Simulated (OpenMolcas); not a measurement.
# Re²⁺ among point charges: CASSCF and CASPT2 levels and susceptibility, part 2 of 2

Aim: the splitting of the states of Re²⁺ in the field of 4 point charges, its lowest levels with spin-orbit coupling and its magnetic susceptibility.

OpenMolcas 26.06; ANO-RCC-VDZP, DKH2, active space 5 electrons in 5 orbitals (5d), orbitals: per spin and parity. Surroundings: 4 point charges of -2 e arranged as a tetrahedron (Td), 2.21 Å from the ion. The steps go on from the part before.

### 7 CASPT2: IPEA 0.25, imaginary shift 0.1 (closed shells correlated: 4f 5s 5p)

Contents of a.inp:

```
>>> COPY JOB001 $Project.JobIph
&CASPT2
Multistate=1 1
Frozen=23
IPEA=0.25
Imaginary=0.1
MaxIter=60
WThr=0.0 0.3 0.05
PrWF=0.5
NoMix
>>> COPY JOB002 $Project.JobIph
&CASPT2
Multistate=24 1 2 3 4 5 6 7 8 9 10 11 12 13 14 15 16 17 18 19 20 21 22
23 24
NoMult
Frozen=23
IPEA=0.25
Imaginary=0.1
MaxIter=60
WThr=0.0 0.3 0.05
PrWF=0.5
NoMix
>>> COPY JOB003 $Project.JobIph
&CASPT2
Multistate=75 1 2 3 4 5 6 7 8 9 10 11 12 13 14 15 16 17 18 19 20 21 22
23 24 25 26 27 28 29 30 31 32 33 34 35 36 37 38 39 40 41 42 43 44 45 46
47 48 49 50 51 52 53 54 55 56 57 58 59 60 61 62 63 64 65 66 67 68 69 70
71 72 73 74 75
NoMult
Frozen=23
IPEA=0.25
Imaginary=0.1
MaxIter=60
WThr=0.0 0.3 0.05
PrWF=0.5
NoMix
```

Command:

```bash
> OMP_NUM_THREADS=1 MOLCAS_MEM=1689 MOLCAS_PROJECT=a pymolcas a.inp > a.log
```

The program printed:

```text
Orbital specifications:
      -----------------------

      Symmetry species                           1
                                                 a
      Frozen orbitals                           23
      Inactive orbitals                         11
      Active orbitals                            5
      Secondary orbitals                        29
      Deleted orbitals                           0
      Number of basis functions                 68
Type of calculation                        SS-CASPT2
      Fock operator                              state-specific
      IPEA shift                                 0.25
      Real shift                                 0.00
      Imaginary shift                            0.10
      The input orbitals will be transformed to quasi-canonical
Reference energy:      -16679.6752615553
      E2 (Non-variational):      -0.7904437545
      Shift correction:          -0.0001475026
      E2 (Variational):          -0.7905912571
      Total energy:          -16680.4658528124
      Residual norm:              0.0000001179
      Reference weight:           0.92003
      Contributions to the CASPT2 correlation energy
      Active & Virtual Only:         -0.0345581878
      One Inactive Excited:          -0.1720729801
      Two Inactive Excited:          -0.5838125866
::    CASPT2 Root  1     Total energy: -16680.46585281
Orbital specifications:
      -----------------------

      Symmetry species                           1
                                                 a
      Frozen orbitals                           23
      Inactive orbitals                         11
      Active orbitals                            5
      Secondary orbitals                        29
      Deleted orbitals                           0
      Number of basis functions                 68
Type of calculation                        SS-CASPT2
      Fock operator                              state-specific
      IPEA shift                                 0.25
      Real shift                                 0.00
      Imaginary shift                            0.10
      The input orbitals will be transformed to quasi-canonical
Reference energy:      -16679.5826062075
      E2 (Non-variational):      -0.7972724711
      Shift correction:          -0.0002548449
      E2 (Variational):          -0.7975273160
      Total energy:          -16680.3801335234
      Residual norm:              0.0000009569
      Reference weight:           0.91477
      Contributions to the CASPT2 correlation energy
      Active & Virtual Only:         -0.0424727973
      One Inactive Excited:          -0.1689024125
      Two Inactive Excited:          -0.5858972613
Reference energy:      -16679.5826062075
      E2 (Non-variational):      -0.7971575468
      Shift correction:          -0.0002524597
      E2 (Variational):          -0.7974100065
      Total energy:          -16680.3800162140
      Residual norm:              0.0000009820
      Reference weight:           0.91491
      Contributions to the CASPT2 correlation energy
      Active & Virtual Only:         -0.0423909609
      One Inactive Excited:          -0.1688833079
      Two Inactive Excited:          -0.5858832780
::    CASPT2 Root  1     Total energy: -16680.38013352
::    CASPT2 Root  2     Total energy: -16680.38001621
::    CASPT2 Root  3     Total energy: -16680.37947192
::    CASPT2 Root  4     Total energy: -16680.37698927
::    CASPT2 Root  5     Total energy: -16680.37699846
::    CASPT2 Root  6     Total energy: -16680.37701284
::    CASPT2 Root  7     Total energy: -16680.37339416
::    CASPT2 Root  8     Total energy: -16680.37267501
::    CASPT2 Root  9     Total energy: -16680.37274678
::    CASPT2 Root 10     Total energy: -16680.36511525
::    CASPT2 Root 11     Total energy: -16680.36499780
::    CASPT2 Root 12     Total energy: -16680.36494116
::    CASPT2 Root 13     Total energy: -16680.35426665
::    CASPT2 Root 14     Total energy: -16680.35446601
::    CASPT2 Root 15     Total energy: -16680.35396748
::    CASPT2 Root 16     Total energy: -16680.35836695
::    CASPT2 Root 17     Total energy: -16680.35829266
::    CASPT2 Root 18     Total energy: -16680.31764117
::    CASPT2 Root 19     Total energy: -16680.31906676
::    CASPT2 Root 20     Total energy: -16680.31953657
::    CASPT2 Root 21     Total energy: -16680.31965157
::    CASPT2 Root 22     Total energy: -16680.31459850
::    CASPT2 Root 23     Total energy: -16680.31484576
::    CASPT2 Root 24     Total energy: -16680.31500149
Orbital specifications:
      -----------------------

      Symmetry species                           1
                                                 a
      Frozen orbitals                           23
      Inactive orbitals                         11
      Active orbitals                            5
      Secondary orbitals                        29
      Deleted orbitals                           0
      Number of basis functions                 68
Type of calculation                        SS-CASPT2
      Fock operator                              state-specific
      IPEA shift                                 0.25
      Real shift                                 0.00
      Imaginary shift                            0.10
      The input orbitals will be transformed to quasi-canonical
Reference energy:      -16679.5439475983
      E2 (Non-variational):      -0.7947064739
      Shift correction:          -0.0001849823
      E2 (Variational):          -0.7948914563
      Total energy:          -16680.3388390546
      Residual norm:              0.0000002122
      Reference weight:           0.91755
      Contributions to the CASPT2 correlation energy
      Active & Virtual Only:         -0.0418867650
      One Inactive Excited:          -0.1679334416
      Two Inactive Excited:          -0.5848862674
Reference energy:      -16679.5439475983
      E2 (Non-variational):      -0.7948724605
      Shift correction:          -0.0001907890
      E2 (Variational):          -0.7950632495
      Total energy:          -16680.3390108478
      Residual norm:              0.0000002587
      Reference weight:           0.91737
      Contributions to the CASPT2 correlation energy
      Active & Virtual Only:         -0.0419719094
      One Inactive Excited:          -0.1679637980
      Two Inactive Excited:          -0.5849367531
::    CASPT2 Root  1     Total energy: -16680.33883905
::    CASPT2 Root  2     Total energy: -16680.33901085
::    CASPT2 Root  3     Total energy: -16680.33883553
::    CASPT2 Root  4     Total energy: -16680.33753706
::    CASPT2 Root  5     Total energy: -16680.33433615
::    CASPT2 Root  6     Total energy: -16680.33433925
::    CASPT2 Root  7     Total energy: -16680.33457076
::    CASPT2 Root  8     Total energy: -16680.33170543
::    CASPT2 Root  9     Total energy: -16680.33168954
::    CASPT2 Root 10     Total energy: -16680.33242718
::    CASPT2 Root 11     Total energy: -16680.33139684
::    CASPT2 Root 12     Total energy: -16680.33128642
::    CASPT2 Root 13     Total energy: -16680.32919480
::    CASPT2 Root 14     Total energy: -16680.32911233
::    CASPT2 Root 15     Total energy: -16680.32879647
::    CASPT2 Root 16     Total energy: -16680.32977986
::    CASPT2 Root 17     Total energy: -16680.32189016
::    CASPT2 Root 18     Total energy: -16680.32214407
::    CASPT2 Root 19     Total energy: -16680.31669398
::    CASPT2 Root 20     Total energy: -16680.31715859
::    CASPT2 Root 21     Total energy: -16680.31732229
::    CASPT2 Root 22     Total energy: -16680.31237316
::    CASPT2 Root 23     Total energy: -16680.31281630
::    CASPT2 Root 24     Total energy: -16680.31281430
::    CASPT2 Root 25     Total energy: -16680.31256973
::    CASPT2 Root 26     Total energy: -16680.30762653
::    CASPT2 Root 27     Total energy: -16680.30510153
::    CASPT2 Root 28     Total energy: -16680.30515933
::    CASPT2 Root 29     Total energy: -16680.30486158
::    CASPT2 Root 30     Total energy: -16680.30226491
```

Time for this run: 40 s (1 thread of Arm Neoverse V1, shared host).

SS-CASPT2: lowest energy less the reference's lowest, -0.7906 hartree; reference weights 0.896 to 0.920.

States without spin-orbit coupling:

```
state  degeneracy  E (cm-1)  free-ion L (%)
  6A1           1         0         S (100)
  4T1           3     18870          G (78)
  4T2           3     19501          G (98)
  4A1           1     20292         G (100)
   4E           2     20442          G (99)
  4T2           3     22131          D (95)
   4E           2     23599          D (99)
  4T1           3     24498          P (78)
  2T2           3     27864          I (64)
  2A2           1     28162          I (78)
  2T1           3     28847          I (86)
  2T2           3     29390          I (93)
   2E           2     29522          I (85)
  2T2           3     29985          D (49)
  2A1           1     29993         I (100)
   2E           2     31568          D (59)
  4T1           3     32139          F (99)
  4A2           1     32529         F (100)
  2T1           3     32657          F (68)
  4T2           3     33149          F (93)
  2T2           3     33606          G (49)
  2A2           1     33685          F (78)
  2A1           1     34727          G (96)
   2E           2     35279          G (54)
```

With spin-orbit coupling:

```
E (cm-1)  Degeneracy  Label  2S+1               g
       0           2     Γ7     6  3.28 3.28 3.28
       9           4     Γ8     6                
   15740           4     Γ8     4                
   16880           2     Γ7     4  0.89 0.89 0.89
   18520           4     Γ8     4                
   18630           2     Γ6     4  0.58 0.58 0.58
   18930           2     Γ7     4  1.43 1.43 1.43
   19390           4     Γ8     4                
   19470           2     Γ6     4  0.15 0.15 0.15
   19850           4     Γ8     4                
   19900           2     Γ7     4  0.66 0.66 0.66
   20030           4     Γ8     4                
   20530           2     Γ6     4  2.24 2.24 2.24
   20770           4     Γ8     4                
   21060           2     Γ7     4  2.38 2.38 2.38
   21210           4     Γ8     4                
   21690           4     Γ8     4                
   22320           2     Γ7     4  3.36 3.36 3.36
   22530           2     Γ6     4  0.88 0.88 0.88
   23570           4     Γ8     4                
   24690           2     Γ6     4  2.82 2.82 2.82
   26100           4     Γ8     4                
   26530           2     Γ7     4  2.12 2.12 2.12
   26580           2     Γ6     4  1.37 1.37 1.37
```

Powder χT (cm³ K/mol): 2.03 at 2 K, 3.26 at 5 K, 3.93 at 10 K, 4.15 at 20 K, 4.22 at 50 K, 4.23 at 100 K, 4.23 at 150 K, 4.23 at 200 K, 4.23 at 250 K, 4.23 at 300 K.

A ligand-field fit to the states below 45000 cm-1 gives 10Dq = -2797 cm-1, B = 523 cm-1 and C = 2925 cm-1 (C/B = 5.59), with a deviation of 577 cm-1.

### 8 The methods side by side

A. CASSCF
B. SS-CASPT2, IPEA 0.25, imaginary shift 0.1 (closed shells correlated: 4f 5s 5p)

```
method  ground state  first gap with spin-orbit (cm-1)  χT at 300 K
     A           6A1                               7.4         4.26
     B           6A1                               8.7         4.23
```

### 9 Results

This closing draws on all 2 parts.

| quantity | value |
| --- | --- |
| method | SS-CASPT2, IPEA 0.25, imaginary shift 0.1 (closed shells correlated: 4f 5s 5p) |
| spin-free ground state | 6A1, 1-fold in its orbital part |
| lowest level | 2-fold Γ7, g = 3.28, 3.28, 3.28 |
| next level | 8.7 cm⁻¹ |
| χT at 300 K | 4.23 cm³ K/mol |
| effective moment at 300 K | 5.82 μB |

Cost by method:

```
                                                 method  time of its own steps  time with the reference
                                              A. CASSCF                   35 s                     35 s
B. SS-CASPT2, IPEA 0.25, imaginary shift 0.1, +4f 5s 5p                   40 s                     75 s
```

Times are of one thread on a shared host.

In words: An active space of the d shell alone favours high spin; real ions in strong fields can be low spin. A ligand-field fit to the states below 45000 cm-1 gives 10Dq = -2797 cm-1, B = 523 cm-1 and C = 2925 cm-1 (C/B = 5.59), with a deviation of 577 cm-1. CASPT2 does not keep the components of a term degenerate, and the means are used. The field of point charges can differ much from that of real complexes. Point charges carry no covalency, so the field is a model and not that of real ligands.
